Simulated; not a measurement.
**Rb3Ag (Pm-3m): equation of state with a fit from a Python script**

Aim: an equation of state with a fit, for Rb3Ag (Pm-3m), run from a script.

All numbers are computed with an electronic-structure code, driven from Python. Level of theory: DFT PBE, plane waves, PAW.

## (1) Starting point

It takes space group Pm-3m (No. 221, cubic). Conventional cell: a = 6.136 Å, b = 6.136 Å, c = 6.136 Å, α = 90.00°, β = 90.00°, γ = 90.00°. Rb (site symmetry 4/mmm) is surrounded by 8 Rb at 4.34 Å and 4 Ag at 4.34 Å. Ag (site symmetry m-3m) is surrounded by 12 Rb at 4.34 Å.

No structure file is read: the coordinates are typed or built in the script.

## (2) Script

The input, eos_rb3ag.py:

```python
# -*- coding: utf-8 -*-
import argparse
import warnings

import dft as az
import numpy as np
from scipy.optimize import curve_fit

parser = argparse.ArgumentParser(description="Energy against volume for Rb3Ag, with a fit.")
parser.add_argument("--scf-tol", type=float, required=True, help="SCF tolerance (eV)")
parser.add_argument("--cutoff", type=float, required=True, help="plane-wave cutoff (eV)")
parser.add_argument("--kmesh", type=int, nargs=3, required=True, help="k-point sampling")
args = parser.parse_args()

vectors0 = np.array([
    [6.136148, 0.0, 0.0],
    [0.0, 6.136148, 0.0],
    [0.0, 0.0, 6.136148],
])
sites = [
    ("Rb", [0.0, 0.5, 0.5]),
    ("Rb", [0.5, 0.0, 0.5]),
    ("Rb", [0.5, 0.5, 0.0]),
    ("Ag", [0.0, 0.0, 0.0]),
]


def build(cell):
    crystal = az.Crystal(lattice=az.Lattice.of(cell))
    for symbol, position in sites:
        crystal = crystal.atom(symbol, position)
    return crystal

def vinet(v, e0, v0, b0, b1):
    eta = (v / v0) ** (1 / 3)
    return e0 + 2 * b0 * v0 / (b1 - 1) ** 2 * (2 - (5 + 3 * b1 * (eta - 1) - 3 * eta) * np.exp(-1.5 * (b1 - 1) * (eta - 1)))


def main():
    warnings.simplefilter("ignore", az.DeckWarning)

    volumes, energies, pressures = [], [], []
    for scale in np.linspace(0.92, 1.08, 7):
        cell = vectors0 * scale ** (1 / 3)
        calc = (
            build(cell).calculation()
            .functional(az.Functional.PBE)
            .occupations(az.OccupationsMethod.COLD)
            .scf(tolerance=args.scf_tol)
            .basis(args.cutoff)
            .kpoints(*args.kmesh)
            .stress()
        )
        summary = calc.run(threads=1).report
        volumes.append(abs(np.linalg.det(cell)) / len(sites))
        energies.append(summary["free_energy_ev"] / len(sites))
        pressures.append(np.trace(summary["stress_gpa"]) / 3)
        print(f"V = {volumes[-1]:8.4f} A^3/atom  F = {energies[-1]:.5f} eV/atom  P = {pressures[-1]:8.3f} GPa")

    guess = (min(energies), volumes[int(np.argmin(energies))], 0.5, 4.5)
    (e0, v0, b0, b1), _ = curve_fit(vinet, np.array(volumes), np.array(energies), p0=guess, maxfev=20000)
    print(f"Vinet fit: V0 = {v0:.4f} A^3/atom, B0 = {160.21766 * b0:.1f} GPa, B1 = {b1:.2f}")
    print("largest residual", round(1000 * float(np.abs(vinet(np.array(volumes), e0, v0, b0, b1) - energies).max()), 3), "meV/atom")


if __name__ == "__main__":
    main()
```

## (3) What the engine is handed

The package turns the script's settings into the engine's input (first run):

```yaml
crystal:
  lattice:
    - [5.967948980825181, 0.0, 0.0]
    - [0.0, 5.967948980825181, 0.0]
    - [0.0, 0.0, 5.967948980825181]
  atoms:
    - { symbol: Rb, position: [0.0, 0.5, 0.5] }
    - { symbol: Rb, position: [0.5, 0.0, 0.5] }
    - { symbol: Rb, position: [0.5, 0.5, 0.0] }
    - { symbol: Ag, position: [0.0, 0.0, 0.0] }
basis:
  ecutwfc: 500.0
kpoints:
  mp_grid:
    grid: [4, 4, 4]
hamiltonian:
  xc: pbe
scf:
  convergence:
    dr2_threshold: 1.0e-10
  occupations:
    method: cold
output:
  stress: true
```

## (4) Running it

Launch:

```
python eos_rb3ag.py --scf-tol 1e-10 --cutoff 500.0 --kmesh 4 4 4
```

The log of the run:

```text
V =  53.1392 A^3/atom  F = -4348.01948 eV/atom  P =    0.411 GPa
V =  54.6795 A^3/atom  F = -4348.02262 eV/atom  P =    0.246 GPa
V =  56.2198 A^3/atom  F = -4348.02428 eV/atom  P =    0.102 GPa
V =  57.7600 A^3/atom  F = -4348.02465 eV/atom  P =   -0.023 GPa
V =  59.3003 A^3/atom  F = -4348.02389 eV/atom  P =   -0.131 GPa
V =  60.8406 A^3/atom  F = -4348.02216 eV/atom  P =   -0.225 GPa
V =  62.3808 A^3/atom  F = -4348.01960 eV/atom  P =   -0.306 GPa
Vinet fit: V0 = 57.4581 A^3/atom, B0 = 4.5 GPa, B1 = 4.33
largest residual 0.002 meV/atom
```

Run time: 24 s. Hardware: 1 thread of Arm Neoverse V2, shared host; peak memory 0.56 GiB.

## (5) What changed from run to run

The engine's inputs for some of the other runs:

Run 2, against run 1:

```diff
@@ -3,3 +3,3 @@
-    - [5.967948980825181, 0.0, 0.0]
-    - [0.0, 5.967948980825181, 0.0]
-    - [0.0, 0.0, 5.967948980825181]
+    - [6.025062010704851, 0.0, 0.0]
+    - [0.0, 6.025062010704851, 0.0]
+    - [0.0, 0.0, 6.025062010704851]
```

Run 6, against run 1:

```diff
@@ -3,3 +3,3 @@
-    - [5.967948980825181, 0.0, 0.0]
-    - [0.0, 5.967948980825181, 0.0]
-    - [0.0, 0.0, 5.967948980825181]
+    - [6.2433512449263215, 0.0, 0.0]
+    - [0.0, 6.2433512449263215, 0.0]
+    - [0.0, 0.0, 6.2433512449263215]
```

Run 7, against run 1:

```diff
@@ -3,3 +3,3 @@
-    - [5.967948980825181, 0.0, 0.0]
-    - [0.0, 5.967948980825181, 0.0]
-    - [0.0, 0.0, 5.967948980825181]
+    - [6.295599291148992, 0.0, 0.0]
+    - [0.0, 6.295599291148992, 0.0]
+    - [0.0, 0.0, 6.295599291148992]
```

## (6) Run by run

One row for each of the 7 runs:

| run | volume (Å³/atom) | energy from run 4 (meV/atom) | pressure (GPa) | SCF cycles | CPU time (s) |
| --- | --- | --- | --- | --- | --- |
| 1 | 53.139 | 5.16 | 0.41 | 9 | 3.2 |
| 2 | 54.680 | 2.02 | 0.25 | 9 | 3.1 |
| 3 | 56.220 | 0.36 | 0.10 | 9 | 3.1 |
| 4 | 57.760 | 0.00 | -0.02 | 9 | 3.2 |
| 5 | 59.300 | 0.76 | -0.13 | 9 | 3.3 |
| 6 | 60.841 | 2.48 | -0.22 | 9 | 3.3 |
| 7 | 62.381 | 5.04 | -0.31 | 9 | 3.4 |

Energies are free energies F = E - TS of the smeared occupations. 

## (7) Summary of results

| quantity | value |
| --- | --- |
| runs compared | 7 |
| range of energy | 5.16 meV/atom |
| lowest point, volume (Å³/atom) | 57.760 |
| equilibrium volume (fit) | 57.46 Å³/atom |
| bulk modulus (fit) | 4 GPa |

In words: A third-order Birch-Murnaghan fit through the 7 points (the script's own form differs a little) has its minimum at 57.46 Å³ an atom, 0.5 % below the typed cell, with a bulk modulus of 4 GPa and dB/dP = 4.3. From that minimum the energy rises by 5.2 meV an atom on the compressed side and 5.1 meV on the expanded side. Reading the output:
- For a metal this k-point mesh is coarse: on a finer one energies can move by several to tens of meV an atom and pressures by half a GPa or more, differences at one mesh by less.
- Pressure is positive in compression.
- The structure comes from a database of computed cells and needn't be a stable or known phase.
